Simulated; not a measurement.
**BeH2: properties of a relaxed candidate**

Aim: for this structure of BeH2, get the carriers' masses and see how the gap depends on the functional.

Method: DFT PBE, scalar-relativistic, plane waves, PAW, unless a step names another level.

## 1. The system as given

The structure is trigonal, space group P3_121 (No. 152). Conventional cell: a = 4.212 Å, b = 4.212 Å, c = 4.577 Å, α = 90.00°, β = 90.00°, γ = 120.00°. Around Be (site symmetry 2) lie 4 H at 1.43 Å. H (site symmetry 1) has 2 Be at 1.43 Å as nearest neighbours.

Coordinates:

```xyz
9
Lattice="4.2123 0.0000 0.0000 -2.1061 3.6480 0.0000 0.0000 0.0000 4.5767" Properties=species:S:1:pos:R:3 pbc="T T T"
Be   -0.9974    1.7275    0.7628
Be    1.1088    1.9204    2.2883
Be    1.9948    0.0000    3.8139
H     2.4266    2.2425    1.8341
H     0.3205    1.4055    1.2170
H     2.8349    0.4252    0.3086
H    -1.0492    2.6677    4.2681
H     1.0569    0.9803    3.3597
H     0.7288    3.2228    2.7426
```

It is the end of an earlier relaxation with the same method, from a generated guess; it needn't be the stable form of this composition. At a tolerance of 0.02 Å it has space group P3_121 (No. 152); it has 7.81 Å³/atom, an uncorrected energy of -0.03 eV/atom over the elements and, on its mesh, gap 5.85 eV.

## 2. Seeking the band edges over the whole zone

File input.yaml:

```yaml
crystal:
  lattice:
    - [4.2122992464, 0.0, 0.0]
    - [-2.1061496232, 3.6479581558, 0.0]
    - [0.0, 0.0, 4.5766625622]
  atoms:
    - { symbol: Be, position: [0.0, 0.4735639775, 0.1666666667] }
    - { symbol: Be, position: [0.5264360225, 0.5264360225, 0.5] }
    - { symbol: Be, position: [0.4735639775, 0.0, 0.8333333333] }
    - { symbol: H, position: [0.8834456881, 0.6147291982, 0.4007518556] }
    - { symbol: H, position: [0.26871649, 0.3852708018, 0.2659148111] }
    - { symbol: H, position: [0.73128351, 0.1165543119, 0.0674185223] }
    - { symbol: H, position: [0.1165543119, 0.73128351, 0.9325814777] }
    - { symbol: H, position: [0.3852708018, 0.26871649, 0.7340851889] }
    - { symbol: H, position: [0.6147291982, 0.8834456881, 0.5992481444] }
basis:
  ecutwfc: 420
kpoints:
  mp_grid: { grid: [6, 6, 6] }
  band_path: { path: [VBM, CBM], npoints: 2 }
hamiltonian:
  xc: pbe
scf:
  occupations: { method: gaussian, width: 0.02 }
output:
  forces: false
  stress: false
  eigenvalues: true
checkpoint:
  read: start.run
  write: ck
  compress: false
  write_wavefunctions: false
  write_every: 100000
```

Started as:

```console
$ dft run input.yaml --threads 1 --pin off --max-ram 2560MiB --backend cpu --events-out ev --progress --plain --runs-dir out
```

What it wrote (excerpt; [...] marks lines left out):

```text
Warning: checkpoint.read: basis.xc_grid differs: saved 2, current 1 (points along each axis for each point of the dense box; where the key is left out runs that use forces, runs that use the stress, dielectric runs by a finite field, finite-displacement phonons, runs of [...]
Warning: RAYON_NUM_THREADS=1 ignored (pool sized by the plan → 1); use --threads N
[...]
Pseudopotentials: kind: paw
Pseudopotential: Be, paw, valence charge 2, recommended cutoff 420 eV (normal), Be.paw
Pseudopotential: H, paw, valence charge 1, recommended cutoff 420 eV (normal), H.paw
Functional definition: PBE
[...]
Crystal: 9 atoms, lattice volume = 70.326 Å³
Basis set: ecut = 420 eV, 1377 PW (Γ)
Bands: 15, of which v1, the nominal top of the filled ones, is band 6 counted from 1 (5 counted from 0)
Symmetry: 6 space group operations
Space group: P3121 (ITA 152), of the structure as read, at distance tolerance 4.1e-5 Å
k-points: 34 of 216 (time reversal used)
[...]
SCF iter   1: F=—  HF=-373.829146 eV  |F-HF|=—  |Δ(HF+E_count)|=         —  Δρ=9.09e-7  dr2=3.17e-10  ethr=8.86e-8  ⟨swp⟩=3.2  Hψ=4889  notcnv=0
[...]
SCF iter   2: F=-373.829146 eV  HF=-373.829146 eV  |F-HF|=1.62e-10  |Δ(HF+E_count)|=  1.98e-10  Δρ=4.21e-7  dr2=5.89e-11  ethr=2.64e-12  ⟨swp⟩=3.5  Hψ=1362  notcnv=0
[...]
NSCF: frozen V_eff on 34 k-points
NSCF: frozen V_eff on 34 k-points
NSCF: frozen V_eff on 34 k-points
NSCF: frozen V_eff on 34 k-points
NSCF: frozen V_eff on 34 k-points
NSCF: frozen V_eff on 20 k-points
NSCF: frozen V_eff on 11 k-points
NSCF: frozen V_eff on 25 k-points
NSCF: frozen V_eff on 25 k-points
NSCF: frozen V_eff on 17 k-points
NSCF: frozen V_eff on 21 k-points
NSCF: frozen V_eff on 3 k-points
SCF converged after 2 iterations
Free energy (F): -373.829146 eV
[...]
E sigma→0 (E₀):  -373.829146 eV
Fermi energy:    1.342448 eV
[...]
--- Band table (eV; the first three rows and the last of 34) ---
  k-point 0: bands = ["-8.0142", "-3.4351", "-3.4351", "-2.1862", "-2.1862", "-1.6653", "5.6365", "5.6365", "6.1904", "7.3115", "7.9542", "7.9542", "9.2593", "9.8446", "9.8446"]
[...]
```

It took 8.6 s on 1 thread of Intel Xeon Platinum 8488C (Sapphire Rapids), shared host; peak memory 0.38 GiB.

start.run is the saved state of the run that this one goes on from.

## 3. Levels beside the edges

input.yaml: that of step 2 with these lines changed.

```diff
@@ -19,3 +19,2 @@
   mp_grid: { grid: [6, 6, 6] }
-  band_path: { path: [VBM, CBM], npoints: 2 }
 hamiltonian:
@@ -28,2 +27,35 @@
   eigenvalues: true
+  eigenstates:
+    kpoints:
+      - [0.0, 0.0, 0.5]
+      - [0.013408165, -0.006704082, 0.5]
+      - [-0.013408165, 0.006704082, 0.5]
+      - [0.0, 0.011611811, 0.5]
+      - [0.0, -0.011611811, 0.5]
+      - [0.0, 0.0, 0.514567969]
+      - [0.0, 0.0, 0.485432031]
+      - [0.009481004, 0.003470288, 0.5]
+      - [-0.009481004, -0.003470288, 0.5]
+      - [0.009481004, -0.004740502, 0.51030111]
+      - [-0.009481004, 0.004740502, 0.48969889]
+      - [0.0, 0.008210791, 0.51030111]
+      - [0.0, -0.008210791, 0.48969889]
+      - [0.007741208, 0.002833479, 0.508410821]
+      - [-0.007741208, -0.002833479, 0.491589179]
+      - [0.0, 0.5, 0.0]
+      - [0.013408165, 0.493295918, 0.0]
+      - [-0.013408165, 0.506704082, 0.0]
+      - [0.0, 0.511611811, 0.0]
+      - [0.0, 0.488388189, 0.0]
+      - [0.0, 0.5, 0.014567969]
+      - [0.0, 0.5, -0.014567969]
+      - [0.009481004, 0.503470288, 0.0]
+      - [-0.009481004, 0.496529712, 0.0]
+      - [0.009481004, 0.495259498, 0.01030111]
+      - [-0.009481004, 0.504740502, -0.01030111]
+      - [0.0, 0.508210791, 0.01030111]
+      - [0.0, 0.491789209, -0.01030111]
+      - [0.007741208, 0.502833479, 0.008410821]
+      - [-0.007741208, 0.497166521, -0.008410821]
+    e_range: [-7.350745, 7.350745]
 checkpoint:
```

Started as:

```console
$ dft run input.yaml --threads 1 --pin off --max-ram 2560MiB --backend cpu --events-out ev --progress --plain --runs-dir out
```

What it wrote (excerpt; [...] marks lines left out):

```text
[...]
NSCF: frozen V_eff on 30 k-points
SCF converged after 2 iterations
Free energy (F): -373.829146 eV
[...]
E sigma→0 (E₀):  -373.829146 eV
Fermi energy:    1.342448 eV
[...]
--- Band table (eV; the first three rows and the last of 34) ---
  k-point 0: bands = ["-8.0142", "-3.4351", "-3.4351", "-2.1862", "-2.1862", "-1.6653", "5.6365", "5.6365", "6.1904", "7.3115", "7.9542", "7.9542", "9.2593", "9.8446", "9.8446"]
[...]
```

Wall time 3.4 s (1 thread of Intel Xeon Platinum 8488C (Sapphire Rapids), shared host); peak memory 0.37 GiB.

The search puts the valence top at k = (0.000, 0.000, 0.500) and the conduction bottom at (0.000, 0.500, 0.000), 5.85 eV apart.

Curvature masses (electron masses; step 0.02 1/Å; n/a where the band is flat or the point is no extremum):

```
 carrier  band     x     y     z  [110]  [101]  [011]  [111]
    hole     6  1.14  1.14  1.05   1.14   1.10   1.10   1.12
electron     7  0.66  0.77  0.74   0.71   0.70   2.33   1.27
```

(Part 1 of 2 ends here.)
